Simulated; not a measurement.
# Ag: stress in a strained cell, part 2 of 2

Aim: deform Ag (equal xx and yy strain of +3 %) and compute stress, forces and field gradients with LAPW, PAW and all-electron datasets made for the crystal.

DFT PBE; a database cell (COD). «Crystal datasets» are all-electron PAW datasets made for this crystal. Earlier steps stand in the parts before.

## Step 5: Datasets made for this crystal

input.yaml reads:

```yaml
crystal:
  lattice:
    - [2.9727848759, 0.0, 0.0]
    - [-1.4863924379, 2.5745072226, 0.0]
    - [0.0, 0.0, 10.0]
  atoms:
    - { symbol: Ag, position: [0.3333333333, 0.6666666667, 0.25] }
    - { symbol: Ag, position: [0.6666666667, 0.3333333333, 0.75] }
    - { symbol: Ag, position: [0.0, 0.0, 0.0] }
    - { symbol: Ag, position: [0.0, 0.0, 0.5] }
kpoints:
  mp_grid: { grid: [14, 14, 4] }
scf:
  occupations: { method: fermi_dirac, width: 0.08 }
hamiltonian:
  xc: pbe
  pseudopotentials: { kind: all_electron, datasets: crystal }
output:
  forces: true
  stress: true
  eigenvalues: true
  efg: { contact_densities: true }
```

Command:

```console
> dft run input.yaml --threads 1 --pin off --max-ram 4096MiB --backend cpu --events-out ev --progress --plain --runs-dir out
```

The log of the run:

```text
hamiltonian.pseudopotentials.datasets: crystal makes datasets for this crystal and solves the spheres of its atoms anew in each pass: cutoff 260.0 eV, the density's 1040.0 eV; for an error of 0.50 meV an atom under PBE, 2.0 meV for the cell; an energy difference from a run of another recipe may be off by several times the error for the cell, under r2SCAN by more, where some 0.1 meV an atom stays at smaller errors; Ag in spheres of 1.376 Å, 11 of its electrons in bands, 8 on its site; only band paths and densities of states list, in semicore columns, the levels of the semicore shells that are solved separately: 4s of Ag, 4p of Ag
Ag: output.efg is read without spin–orbit coupling, which moves field gradients at and beside such atoms by some per cent and up to a factor of two; PAW files take it under magnetization.noncollinear and magnetization.spin_orbit
Engine: dft
Pseudopotentials: kind: all_electron
Pseudopotential: Ag, paw, valence charge 19, recommended cutoff 260 eV (normal), Koelling and Harmon's equation, gaussian nucleus
Functional definition: PBE
  parameter kappa = 0.804
  parameter beta = 0.06672455060314922
  exchange = pbe_x(kappa = kappa, mu = beta*pi^2/3)
  correlation = pbe_c(beta = beta)
Crystal: 4 atoms, lattice volume = 76.535 Å³
Basis set: ecut = 260 eV, 723 PW (Γ), exchange–correlation on 32×32×108 points (8 copies of the dense FFT grid, shifted against one another)
Bands: 27, of which v1, the nominal top of the filled ones, is band 22 counted from 1 (21 counted from 0)
Symmetry: 24 space group operations
Space group: P63/mmc (ITA 194), of the structure as read, at distance tolerance 4.2e-5 Å
k-points: 72 of 784
Non-local potential: Ag, projectors of the file, l = 0: 1, l = 1: 1, l = 2: 2
PAW form: soft (Blöchl's): semilocal exchange-correlation on the pseudo side does not see the compensation charge
PAW one-centre angular grid: Ag, 590 points (default); XC on its mesh's 1875 points in the sphere
Initial density: superposition of atomic densities (neutral atoms: chi_scale 0, normalization atom)
Initial wavefunctions: pseudopotential atomic-orbital guess
Functional: x = pbe(κ = 0.804, μ = 0.2195149727645171), c = pbe(β = 0.06672455060314922)
iter 1 solved again at ethr=8.09e-3 eV; its pass at ethr=1.00e-1 eV (dr2=3.56e0 eV) is discarded
SCF iter   1: F=—  HF=-578626.017503 eV  |F-HF|=—  |Δ(HF+E_count)|=         —  Δρ=6.44e-2  dr2=3.47e0  ethr=8.09e-3  ⟨swp⟩=2.5  Hψ=9533  notcnv=0
preconditioner: auto → Kerker (q_TF=auto, 2.488 Å⁻¹)  [metal: Δε(μ)=0.066 eV  Ē_g=8.036 eV  σ=0.080 eV  W_gap=0.20  n_scr=12 (ndim 8)  ℏωp=28.2 eV  f_vac=0.000  D(μ)=1.47/eV (n_scr^D=4)]
SCF iter   2: F=—  HF=-578625.299881 eV  |F-HF|=—  |Δ(HF+E_count)|=   7.18e-1  Δρ=2.53e-2  dr2=5.99e-1  ethr=7.88e-3  ⟨swp⟩=2.0  Hψ=3891  notcnv=0
SCF iter   3: F=—  HF=-578625.080171 eV  |F-HF|=—  |Δ(HF+E_count)|=   2.20e-1  Δρ=8.14e-3  dr2=6.41e-2  ethr=1.36e-3  ⟨swp⟩=2.2  Hψ=3903  notcnv=0  defer=1
SCF iter   4: F=—  HF=-578625.092267 eV  |F-HF|=—  |Δ(HF+E_count)|=   1.21e-2  Δρ=5.07e-3  dr2=1.21e-2  ethr=1.46e-4  ⟨swp⟩=3.1  Hψ=5428  notcnv=0  defer=3
SCF iter   5: F=—  HF=-578625.102969 eV  |F-HF|=—  |Δ(HF+E_count)|=   1.07e-2  Δρ=1.70e-3  dr2=1.32e-3  ethr=2.74e-5  ⟨swp⟩=2.9  Hψ=3752  notcnv=0  defer=1
iter 6 solved again at ethr=8.88e-8 eV; its pass at ethr=3.00e-6 eV (dr2=3.91e-5 eV) is discarded
SCF iter   6: F=—  HF=-578625.106941 eV  |F-HF|=—  |Δ(HF+E_count)|=   3.97e-3  Δρ=2.88e-4  dr2=4.09e-5  ethr=8.88e-8  ⟨swp⟩=2.2  Hψ=7978  notcnv=0
SCF iter   7: F=—  HF=-578625.106958 eV  |F-HF|=—  |Δ(HF+E_count)|=   1.71e-5  Δρ=1.14e-4  dr2=1.21e-5  ethr=8.88e-8  ⟨swp⟩=3.0  Hψ=4756  notcnv=0
SCF iter   8: F=—  HF=-578625.106955 eV  |F-HF|=—  |Δ(HF+E_count)|=   3.41e-6  Δρ=5.19e-5  dr2=2.63e-6  ethr=2.76e-8  ⟨swp⟩=3.0  Hψ=4086  notcnv=0
SCF iter   9: F=-578625.106955 eV  HF=-578625.106955 eV  |F-HF|=6.52e-9  |Δ(HF+E_count)|=   1.20e-7  Δρ=1.05e-5  dr2=9.90e-8  ethr=5.98e-9  ⟨swp⟩=2.3  Hψ=3592  notcnv=0
SCF 1 converged in 9 iterations: F = -578625.106959 eV  dr2 = 9.90e-8
  Residual-converged pass: ⟨swp⟩=3.6  Hψ=5387  notcnv=0  max |occ|·‖R‖ = 6.6e-6 eV (tolerance 6.7e-6 eV)  dr2=9.34e-8  dr2_onsite=7.38e-9  max |Δocc| = 5.5e-10
SCF converged after 9 iterations
Free energy (F): -578625.106959 eV
Harris-Foulkes:  -578625.106959 eV  (|F-HF|=6.52e-9)
Internal energy: -578625.080581 eV  (E = F + TS)
E sigma→0 (E₀):  -578625.093770 eV
Entropy (-TS):   -0.026378 eV (-6.595 meV/atom)
Past the cutoff: the bands carry plane waves up to 1.75 times it, of which those up to 1.5 times it add -0.000318 eV an atom, each by itself; the spheres take 0.000421 eV an atom off the energy for waves past 1.75 times it
By the cutoff:   a pressure is off by up to 0.009 GPa (1.2 times the spheres' own share and the shells' term, over an atom's volume, and 0.004 GPa: a bound that held against runs at twice the plane waves)
Past the cutoffs: a stress includes 0.0027 GPa for waves and charges beyond them, in addition to the slope of what the spheres take
In the spheres:  the bands' charges fall short by 4.0e-7 e at most (sound up to 1e-3), those of shells solved beside the bands by 2.9e-7 e (sound up to 5e-4)
Fermi energy:    16.162817 eV
--- Per-component energies (eV) ---
  The terms above E_closure are by the made datasets' own strengths, without shells solved beside the bands.
--- Forces (eV/Å), atoms counted from 1 ---
  atom   1  Ag    -0.00000000    -0.00000000     0.00000000
  atom   2  Ag     0.00000000     0.00000000     0.00000000
  atom   3  Ag     0.00000000     0.00000000     0.00000000
  atom   4  Ag     0.00000000     0.00000000     0.00000000
  max |Σ_I F_I| component: 1.16e-18 eV/Å
--- Stress (GPa, compression-positive) ---
       -4.308474      -0.000000       0.000000
       -0.000000      -4.308474       0.000000
        0.000000       0.000000      -6.287958
  P = ⅓ Tr σ = -4.9683 GPa (-49.683 kbar)
  It holds what live shells' own plane waves past their cutoff add
--- PAW observables at the nuclei: V_zz in 10²¹ V/m², potentials from the cell's mean, atoms counted from 1 ---
  atom   1  Ag V_zz =    +0.425525   η = 0.0000   by run symmetry: allowed
            electrostatic potential = -7480.742595 V   contact ρ = 948409.593127 e/Å³
  atom   2  Ag V_zz =    +0.425525   η = 0.0000   by run symmetry: allowed
            electrostatic potential = -7480.742595 V   contact ρ = 948409.593127 e/Å³
  atom   3  Ag V_zz =    +0.342101   η = 0.0000   by run symmetry: allowed
            electrostatic potential = -7480.739245 V   contact ρ = 948409.673460 e/Å³
  atom   4  Ag V_zz =    +0.342101   η = 0.0000   by run symmetry: allowed
            electrostatic potential = -7480.739245 V   contact ρ = 948409.673460 e/Å³
--- Band table (eV; the first three rows and the last of 72) ---
  k-point 0: bands = ["9.2072", "10.3908", "10.3925", "10.4339", "11.6745", "11.7867", "11.7867", "11.8043", "11.8043", "11.9349", "11.9349", "11.9685", "11.9685", "12.0049", "12.0091", "12.5124", "12.5124", "12.7771", "12.7771", "12.9099", "12.9099", "13.2151", "13.2151", "15.8881", "18.8278"]
  k-point 1: bands = ["9.3127", "10.0380", "10.4507", "10.5075", "11.6594", "11.6809", "11.8014", "11.8014", "11.8199", "11.8199", "11.9150", "11.9150", "11.9454", "11.9454", "12.5449", "12.5449", "12.7139", "12.7139", "12.7861", "12.9848", "12.9848", "13.1832", "13.1832", "15.1383", "19.7665"]
  k-point 2: bands = ["9.6134", "9.6134", "10.4900", "10.4900", "11.6341", "11.6341", "11.8320", "11.8320", "11.8320", "11.8320", "11.9028", "11.9028", "11.9028", "11.9028", "12.6222", "12.6222", "12.6222", "12.6222", "13.0972", "13.0972", "13.0972", "13.0972", "13.8990", "13.8990", "21.5757"]
  k-point 71: bands = ["10.9895", "10.9895", "11.2250", "11.2250", "11.3848", "11.3848", "11.5621", "11.5621", "11.9067", "11.9067", "11.9263", "11.9263", "12.3629", "12.3629", "12.6576", "12.6576", "13.1057", "13.1057", "13.2281", "13.2281", "18.9454", "18.9454", "19.2075", "19.2075", "20.7968"]
```

It took 13 s on 1 thread of Intel Xeon Platinum 8488C (Sapphire Rapids), shared host; peak memory 0.63 GiB.

In short: pressure -4.97 GPa; no gap; Vzz Ag1 0.43 (η = 0.00), Ag3 0.34 (η = 0.00) (10²¹ V/m²).

## Step 6: Stress and forces compared

Stress (GPa, compression positive):

```csv
method,xx,yy,zz,yz,xz,xy
LAPW,-4.31,-4.31,-6.29,0.00,0.00,0.00
PAW,-4.31,-4.31,-6.29,0.00,0.00,0.00
crystal datasets,-4.31,-4.31,-6.29,0.00,0.00,0.00
```

| method | pressure (GPa) | Vzz Ag1 (10²¹ V/m²) | Vzz Ag3 (10²¹ V/m²) | SCF cycles, all passes |
| --- | --- | --- | --- | --- |
| LAPW | -4.97 | – | – | 9 |
| PAW | -4.97 | 0.43 | 0.34 | 6 |
| crystal datasets | -4.97 | 0.43 | 0.34 | 9 |

## Step 7: What came out

The summary covers parts 1 to 2.

```
                                 quantity                                              value
                                 pressure  LAPW -4.97, PAW -4.97, crystal datasets -4.97 GPa
largest shear or deviatoric stress (LAPW)                                           1.32 GPa
```

In words: The largest part of the stress beyond the pressure is 1.32 GPa in size, in the zz component; the atoms are carried along and not relaxed. No run of the undeformed cell stands beside it, so the pressure holds what the given cell had before the change. PAW: stress within 0.01 GPa of LAPW. Crystal datasets: stress within 0.01 GPa of LAPW.
